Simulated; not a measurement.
# TlAgI2: a listed cell, distorted in several ways

Aim: see how energy, forces, stress and gap of TlAgI2 answer to moves of single atoms, further strains and shifts. Nothing is relaxed unless a step says so.

Computed with an electronic-structure code (DFT PBE+D3(BJ), scalar-relativistic, plane waves, PAW, unless a step's input says otherwise).

### 1 The system as given

The structure is tetragonal, space group I4/mcm (No. 140). Conventional cell: a = 8.340 Å, b = 8.340 Å, c = 7.660 Å, α = 90.00°, β = 90.00°, γ = 90.00°. Tl (site symmetry 422) is surrounded by 8 I at 3.61 Å and 2 Tl at 3.83 Å. Ag (site symmetry -42m) has 4 I at 2.88 Å as nearest neighbours. Around I (site symmetry m2m) lie 2 Ag at 2.88 Å and 4 Tl at 3.61 Å.

Coordinates:

```
CELL_PARAMETERS angstrom
-4.17000 4.17000 3.83000
4.17000 -4.17000 3.83000
4.17000 4.17000 -3.83000
ATOMIC_POSITIONS crystal
Tl 0.25000 0.25000 0.00000
Tl 0.75000 0.75000 0.00000
Ag 0.25000 0.75000 0.50000
Ag 0.75000 0.25000 0.50000
I 0.68200 0.18200 0.86400
I 0.18200 0.31800 0.50000
I 0.31800 0.81800 0.13600
I 0.81800 0.68200 0.50000
```

The structure comes from the Crystallography Open Database.

### 2 A first look at the start

The input, input.yaml:

```yaml
crystal:
  lattice:
    - [-4.17, 4.17, 3.83]
    - [4.17, -4.17, 3.83]
    - [4.17, 4.17, -3.83]
  atoms:
    - { symbol: Tl, position: [0.25, 0.25, 0.0] }
    - { symbol: Tl, position: [0.75, 0.75, 0.0] }
    - { symbol: Ag, position: [0.25, 0.75, 0.5] }
    - { symbol: Ag, position: [0.75, 0.25, 0.5] }
    - { symbol: I, position: [0.682, 0.182, 0.864] }
    - { symbol: I, position: [0.182, 0.318, 0.5] }
    - { symbol: I, position: [0.318, 0.818, 0.136] }
    - { symbol: I, position: [0.818, 0.682, 0.5] }
basis:
  ecutwfc: 420
kpoints:
  mp_grid: { grid: [4, 4, 4] }
hamiltonian:
  xc: pbe
  dispersion: d3bj
scf:
  occupations: { method: gaussian, width: 0.1 }
output:
  forces: true
  stress: true
  eigenvalues: true
```

Run with:

```bash
dft run input.yaml --threads 1 --pin off --max-ram 2560MiB --backend cpu --events-out ev --progress --plain --runs-dir out
```

The program printed, shortened:

```text
Warning: RAYON_NUM_THREADS=1 ignored (pool sized by the plan → 1); use --threads N
[...]
Pseudopotentials: kind: paw
Pseudopotential: Tl, paw, valence charge 13, recommended cutoff 420 eV (normal), Tl.paw
Pseudopotential: Ag, paw, valence charge 19, recommended cutoff 420 eV (normal), Ag.paw
Pseudopotential: I, paw, valence charge 17, recommended cutoff 420 eV (normal), I.paw
Functional definition: PBE
[...]
Crystal: 8 atoms, lattice volume = 266.398 Å³
Basis set: ecut = 420 eV, 5193 PW (Γ), exchange–correlation on 96×96×96 points (8 copies of the dense FFT grid, shifted against one another)
Bands: 80, of which v1, the nominal top of the filled ones, is band 66 counted from 1 (65 counted from 0)
Symmetry: 16 space group operations
Space group: I4/mcm (ITA 140), of the structure as read, at distance tolerance 6.4e-5 Å
k-points: 13 of 64
[...]
SCF iter   1: F=—  HF=-68127.303823 eV  |F-HF|=—  |Δ(HF+E_count)|=         —  Δρ=5.88e-4  dr2=5.65e-4  ethr=1.77e-3  ⟨swp⟩=9.0  Hψ=4387  notcnv=0  defer=4
[...]
SCF iter   7: F=-68127.305726 eV  HF=-68127.305726 eV  |F-HF|=8.50e-9  |Δ(HF+E_count)|=   9.26e-9  Δρ=2.52e-6  dr2=2.18e-8  ethr=7.58e-11  ⟨swp⟩=8.9  Hψ=3883  notcnv=0
[...]
SCF converged after 7 iterations
Free energy (F): -68127.305726 eV
[...]
E sigma→0 (E₀):  -68127.305726 eV
Fermi energy:    7.982556 eV
[...]
--- Forces (eV/Å), atoms counted from 1 ---
  atom   1  Tl    -0.00000000    -0.00000000    -0.00000000
  atom   2  Tl    -0.00000000    -0.00000000     0.00000000
  atom   3  Ag    -0.00000000     0.00000000    -0.00000000
  atom   4  Ag    -0.00000000     0.00000000     0.00000000
  atom   5  I     -0.01775455    -0.01775455     0.00000000
  atom   6  I      0.01775455    -0.01775455    -0.00000000
  atom   7  I      0.01775455     0.01775455    -0.00000000
  atom   8  I     -0.01775455     0.01775455     0.00000000
[...]
--- Stress (GPa, compression-positive) ---
       -0.493437      -0.000000      -0.000000
       -0.000000      -0.493437       0.000000
       -0.000000       0.000000      -0.313374
  P = ⅓ Tr σ = -0.4334 GPa (-4.334 kbar)
--- Band table (eV; the first three rows and the last of 13) ---
[...]
```

Wall time 17 s (1 thread of Intel Xeon Platinum 8259CL at 2.50GHz (Skylake/Cascade Lake), shared host); peak memory 0.72 GiB.

From the probe: pressure -0.4 GPa, largest force 0.03 eV/Å, gap on this mesh 1.42 eV. The gap decides the next run's mesh: 6×6×6 points and a smearing of 0.02 eV.

### 3 Reference: the cell as listed

input.yaml, as its differences from that of step 2:

```diff
@@ -17,3 +17,3 @@
 kpoints:
-  mp_grid: { grid: [4, 4, 4] }
+  mp_grid: { grid: [6, 6, 6] }
 hamiltonian:
@@ -22,3 +22,3 @@
 scf:
-  occupations: { method: gaussian, width: 0.1 }
+  occupations: { method: gaussian, width: 0.02 }
 output:
@@ -27 +27,2 @@
   eigenvalues: true
+  populations: true
```

Run with:

```bash
dft run input.yaml --threads 1 --pin off --max-ram 2560MiB --backend cpu --events-out ev --progress --plain --runs-dir out
```

The program printed, shortened:

```text
Warning: RAYON_NUM_THREADS=1 ignored (pool sized by the plan → 1); use --threads N
[...]
[... 5 set-up lines as earlier in the session ...]
[...]
Crystal: 8 atoms, lattice volume = 266.398 Å³
Basis set: ecut = 420 eV, 5193 PW (Γ), exchange–correlation on 96×96×96 points (8 copies of the dense FFT grid, shifted against one another)
Bands: 80, of which v1, the nominal top of the filled ones, is band 66 counted from 1 (65 counted from 0)
[... 2 set-up lines as earlier in the session ...]
k-points: 30 of 216
[...]
  atom   1  Tl    -0.00000000     0.00000000    -0.00000000
  atom   2  Tl     0.00000000     0.00000000     0.00000000
  atom   3  Ag    -0.00000000    -0.00000000    -0.00000000
  atom   4  Ag    -0.00000000     0.00000000     0.00000000
  atom   5  I     -0.01781372    -0.01781372     0.00000000
  atom   6  I      0.01781372    -0.01781372    -0.00000000
  atom   7  I      0.01781372     0.01781372     0.00000000
  atom   8  I     -0.01781372     0.01781372     0.00000000
[...]
--- Stress (GPa, compression-positive) ---
       -0.497011       0.000000      -0.000000
        0.000000      -0.497011       0.000000
       -0.000000       0.000000      -0.317685
  P = ⅓ Tr σ = -0.4372 GPa (-4.372 kbar)
--- Band table (eV; the first three rows and the last of 30) ---
[...]
--- Löwdin populations: 8 sites ---
  site symbol       q [e]
     0     Tl     12.9491
     1     Tl     12.9491
     2     Ag     18.5268
     3     Ag     18.5268
     4      I     17.1838
     5      I     17.1838
     6      I     17.1838
     7      I     17.1838
  spilling = 0.002370 (of n_electrons = 132.000000)
```

It took 46 s on 1 thread of Intel Xeon Platinum 8259CL at 2.50GHz (Skylake/Cascade Lake), shared host; peak memory 0.91 GiB.

Site by site:

| atom | Löwdin electrons |
| --- | --- |
| Tl1 | 12.95 |
| Tl2 | 12.95 |
| Ag3 | 18.53 |
| Ag4 | 18.53 |
| I5 | 17.18 |
| I6 | 17.18 |
| I7 | 17.18 |
| I8 | 17.18 |

The Löwdin counts miss 0.31 of the 132 electrons, which the atomic orbitals do not span, so they are no charges.

### 4 Changing settings: basis.precision f64, xc lda, eigensolver.kind davidson, ecutwfc left out

input.yaml, as its differences from that of step 3:

```diff
@@ -15,3 +15,3 @@
 basis:
-  ecutwfc: 420
+  precision: f64
 kpoints:
@@ -19,3 +19,3 @@
 hamiltonian:
-  xc: pbe
+  xc: lda
   dispersion: d3bj
@@ -23,6 +23,6 @@
   occupations: { method: gaussian, width: 0.02 }
+  eigensolver: { kind: davidson }
 output:
   forces: true
+  eigenvalues: true
   stress: true
-  eigenvalues: true
-  populations: true
```

Run with:

```bash
dft run input.yaml --threads 1 --pin off --max-ram 2560MiB --backend cpu --events-out ev --progress --plain --runs-dir out
```

The program printed, shortened:

```text
Warning: the engine holds no damping parameters fitted to this dispersion correction and functional, so the run takes those fitted to pbe (hamiltonian.dispersion, under Limitations)
Warning: RAYON_NUM_THREADS=1 ignored (pool sized by the plan → 1); use --threads N
[...]
[... 4 set-up lines as earlier in the session ...]
Functional definition: SPW92
[...]
Crystal: 8 atoms, lattice volume = 266.398 Å³
Basis set: ecut = 420 eV, 5193 PW (Γ)
Bands: 80, of which v1, the nominal top of the filled ones, is band 66 counted from 1 (65 counted from 0)
[... 2 set-up lines as earlier in the session ...]
k-points: 30 of 216
[...]
SCF iter   1: F=—  HF=-66638.342933 eV  |F-HF|=—  |Δ(HF+E_count)|=         —  Δρ=6.04e-3  dr2=7.43e-2  ethr=1.77e-3  ⟨swp⟩=11.2  Hψ=10180  notcnv=0
[...]
SCF iter   7: F=-66638.321618 eV  HF=-66638.321618 eV  |F-HF|=2.72e-9  |Δ(HF+E_count)|=   9.93e-8  Δρ=3.16e-6  dr2=2.58e-8  ethr=2.55e-10  ⟨swp⟩=3.9  Hψ=5390  notcnv=0
[...]
SCF converged after 7 iterations
Free energy (F): -66638.321618 eV
[...]
E sigma→0 (E₀):  -66638.321618 eV
Fermi energy:    7.570014 eV
[...]
--- Forces (eV/Å), atoms counted from 1 ---
  atom   1  Tl    -0.00000000     0.00000000    -0.00000000
  atom   2  Tl     0.00000000     0.00000000     0.00000000
  atom   3  Ag     0.00000000     0.00000000    -0.00000000
  atom   4  Ag    -0.00000000     0.00000000     0.00000000
  atom   5  I     -0.23643780    -0.23643780     0.00000000
  atom   6  I      0.23643780    -0.23643780    -0.00000000
  atom   7  I      0.23643780     0.23643780     0.00000000
  atom   8  I     -0.23643780     0.23643780     0.00000000
[...]
--- Stress (GPa, compression-positive) ---
       -4.441890      -0.000000      -0.000000
       -0.000000      -4.441890       0.000000
       -0.000000      -0.000000      -4.802059
  P = ⅓ Tr σ = -4.5619 GPa (-45.619 kbar)
--- Band table (eV; the first three rows and the last of 30) ---
[...]
```

It took 64 s on 1 thread of Intel Xeon Platinum 8259CL at 2.50GHz (Skylake/Cascade Lake), shared host; peak memory 0.79 GiB.

| run | ending | energy change | pressure (GPa) | gap (eV) | force (eV/Å) | cycles | time |
| --- | --- | --- | --- | --- | --- | --- | --- |
| step 3 | converged | - | -0.4 | 1.42 | 0.03 | 6 | 46 s |
| variant | converged | not comparable | -4.6 | 1.29 | 0.33 | 7 | 64 s |

Total energies don't compare across a change of functional; the pressure goes from -0.4 to -4.6 GPa, the gap on the mesh goes from 1.42 to 1.29 eV and the largest force goes from 0.03 to 0.33 eV/Å. At this fixed cell a lower pressure means that this functional prefers a smaller volume than the reference.

### 5 One atom moved

The change: atom 3 (Ag) moved by 0.37 Å.

input.yaml, as its differences from that of step 3:

```diff
@@ -8,3 +8,3 @@
     - { symbol: Tl, position: [0.75, 0.75, 0.0] }
-    - { symbol: Ag, position: [0.25, 0.75, 0.5] }
+    - { symbol: Ag, position: [0.2879274471, 0.7466540658, 0.5476258993] }
     - { symbol: Ag, position: [0.75, 0.25, 0.5] }
@@ -27,2 +27 @@
   eigenvalues: true
-  populations: true
```

Run with:

```bash
dft run input.yaml --threads 1 --pin off --max-ram 2560MiB --backend cpu --events-out ev --progress --plain --runs-dir out
```

The program printed, shortened:

```text
Warning: RAYON_NUM_THREADS=1 ignored (pool sized by the plan → 1); use --threads N
[...]
[... 5 set-up lines as earlier in the session ...]
[...]
Crystal: 8 atoms, lattice volume = 266.398 Å³
Basis set: ecut = 420 eV, 5193 PW (Γ), exchange–correlation on 96×96×96 points (8 copies of the dense FFT grid, shifted against one another)
Bands: 80, of which v1, the nominal top of the filled ones, is band 66 counted from 1 (65 counted from 0)
Symmetry: 1 space group operations
Space group: P1 (ITA 1), of the structure as read, at distance tolerance 6.4e-5 Å
k-points: 112 of 216 (time reversal used)
[...]
SCF iter   6: F=-68127.214695 eV  HF=-68127.214695 eV  |F-HF|=1.57e-8  |Δ(HF+E_count)|=   4.87e-7  Δρ=4.17e-6  dr2=6.77e-8  ethr=7.58e-11  ⟨swp⟩=9.1  Hψ=44752  notcnv=0
[...]
SCF converged after 6 iterations
Free energy (F): -68127.214695 eV
[...]
E sigma→0 (E₀):  -68127.214695 eV
Fermi energy:    7.979622 eV
[...]
--- Forces (eV/Å), atoms counted from 1 ---
  atom   1  Tl     0.00183397     0.02461270    -0.00052393
  atom   2  Tl     0.00085887     0.02956322     0.00006896
  atom   3  Ag     0.10197776    -0.47228099     0.14338745
  atom   4  Ag    -0.00287155    -0.05451264    -0.02258378
  atom   5  I      0.16057907     0.09151011     0.25226876
  atom   6  I     -0.29264237     0.18712299    -0.36183186
  atom   7  I      0.11743801     0.11291890    -0.09434757
  atom   8  I     -0.08716585     0.08102384     0.08356819
[...]
--- Stress (GPa, compression-positive) ---
       -0.165109      -0.097973       0.627837
       -0.097973      -0.412993      -0.063662
        0.627837      -0.063662       0.173195
  P = ⅓ Tr σ = -0.1350 GPa (-1.350 kbar)
--- Band table (eV; the first three rows and the last of 112) ---
[...]
```

Wall time 3 min (1 thread of Intel Xeon Platinum 8259CL at 2.50GHz (Skylake/Cascade Lake), shared host); peak memory 1.7 GiB.

### 6 A change within a subgroup

Against the listed cell: strain xx, yy, zz, yz, xz, xy = -1.2, -1.2, -2.7, +0.0, +0.0, +0.0 %; atoms moved by 0.10 Å root mean square, at most 0.14 Å.

The input, input.yaml:

```yaml
crystal:
  lattice:
    - [-4.1211693, 4.1211693, 3.7277007]
    - [4.1211693, -4.1211693, 3.7277007]
    - [4.1211693, 4.1211693, -3.7277007]
  atoms:
    - { symbol: Tl, position: [0.2433820121, 0.2433820121, 0.0] }
    - { symbol: Tl, position: [0.7566179879, 0.7566179879, 0.0] }
    - { symbol: Ag, position: [0.25, 0.75, 0.5] }
    - { symbol: Ag, position: [0.75, 0.25, 0.5] }
    - { symbol: I, position: [0.6902761793, 0.1818425038, 0.8841485767] }
    - { symbol: I, position: [0.1938723975, 0.3097238207, 0.4915663245] }
    - { symbol: I, position: [0.297693927, 0.8061276025, 0.1158514233] }
    - { symbol: I, position: [0.8181574962, 0.702306073, 0.5084336755] }
basis:
  ecutwfc: 420
kpoints:
  mp_grid: { grid: [6, 6, 6] }
hamiltonian:
  xc: pbe
  dispersion: d3bj
scf:
  occupations: { method: gaussian, width: 0.02 }
output:
  forces: true
  stress: true
  eigenvalues: true
  populations: true
```

Run with:

```bash
dft run input.yaml --threads 1 --pin off --max-ram 2560MiB --backend cpu --events-out ev --progress --plain --runs-dir out
```

The program printed, shortened:

```text
Warning: RAYON_NUM_THREADS=1 ignored (pool sized by the plan → 1); use --threads N
[...]
[... 5 set-up lines as earlier in the session ...]
[...]
Crystal: 8 atoms, lattice volume = 253.246 Å³
Basis set: ecut = 420 eV, 4993 PW (Γ), exchange–correlation on 96×96×96 points (8 copies of the dense FFT grid, shifted against one another)
Bands: 80, of which v1, the nominal top of the filled ones, is band 66 counted from 1 (65 counted from 0)
Symmetry: 4 space group operations
Space group: I-4 (ITA 82), of the structure as read, at distance tolerance 6.3e-5 Å
k-points: 36 of 216 (time reversal used)
[...]
  atom   1  Tl    -0.00000000     0.00000000     0.22819248
  atom   2  Tl     0.00000000    -0.00000000    -0.22819248
  atom   3  Ag    -0.00000000    -0.00000000     0.00000000
  atom   4  Ag     0.00000000     0.00000000     0.00000000
  atom   5  I     -0.13912428    -0.35079754     0.12245081
  atom   6  I      0.35079754    -0.13912428    -0.12245081
  atom   7  I      0.13912428     0.35079754     0.12245081
  atom   8  I     -0.35079754     0.13912428    -0.12245081
[...]
--- Stress (GPa, compression-positive) ---
        0.152910       0.000001      -0.000000
       -0.000001       0.152910      -0.000000
       -0.000000      -0.000000       0.584292
  P = ⅓ Tr σ = 0.2967 GPa (2.967 kbar)
--- Band table (eV; the first three rows and the last of 36) ---
[...]
--- Löwdin populations: 8 sites ---
  site symbol       q [e]
     0     Tl     13.0041
     1     Tl     13.0041
     2     Ag     18.5282
     3     Ag     18.5270
     4      I     17.1530
     5      I     17.1530
     6      I     17.1530
     7      I     17.1530
  spilling = 0.002459 (of n_electrons = 132.000000)
```

Wall time 72 s (1 thread of Intel Xeon Platinum 8259CL at 2.50GHz (Skylake/Cascade Lake), shared host); peak memory 0.92 GiB.

Per atom:

```
atom  Löwdin electrons
 Tl1             13.00
 Tl2             13.00
 Ag3             18.53
 Ag4             18.53
  I5             17.15
  I6             17.15
  I7             17.15
  I8             17.15
```

The Löwdin counts miss 0.32 of the 132 electrons, which the atomic orbitals do not span, so they are no charges.

### 7 Results

```
step                        case  energy (meV/atom)  pressure (GPa)  largest force (eV/Å)  gap on the mesh (eV)
                     listed cell                  0            -0.4                  0.03                  1.42
   5              one atom moved              +11.5            -0.1                  0.50                  1.44
   6  a change within a subgroup              +14.6             0.3                  0.40                  1.16
```

Energies are counted from the listed cell, with the smearing taken to zero. 

In words: At the listed geometry the pressure is -0.4 GPa and the largest force 0.03 eV/Å: close to this functional's equilibrium. No comparable point lies below the listed cell. The costliest is step 6, at 15 meV/atom. Among the distorted cells of the listed formula and level the largest force, 0.50 eV/Å, comes in step 5, shared by 2 atoms. Among the distorted cells of the listed formula and level the gap runs from 1.16 eV to 1.44 eV. Spin-orbit coupling is left out, which matters for the bands of I, Tl.

These are semilocal Kohn-Sham gaps, which aren't the measured quantity. Such gaps usually fall short of the measured ones; spin-orbit coupling, left out here, narrows gaps with I, Tl, so the two errors partly cancel.
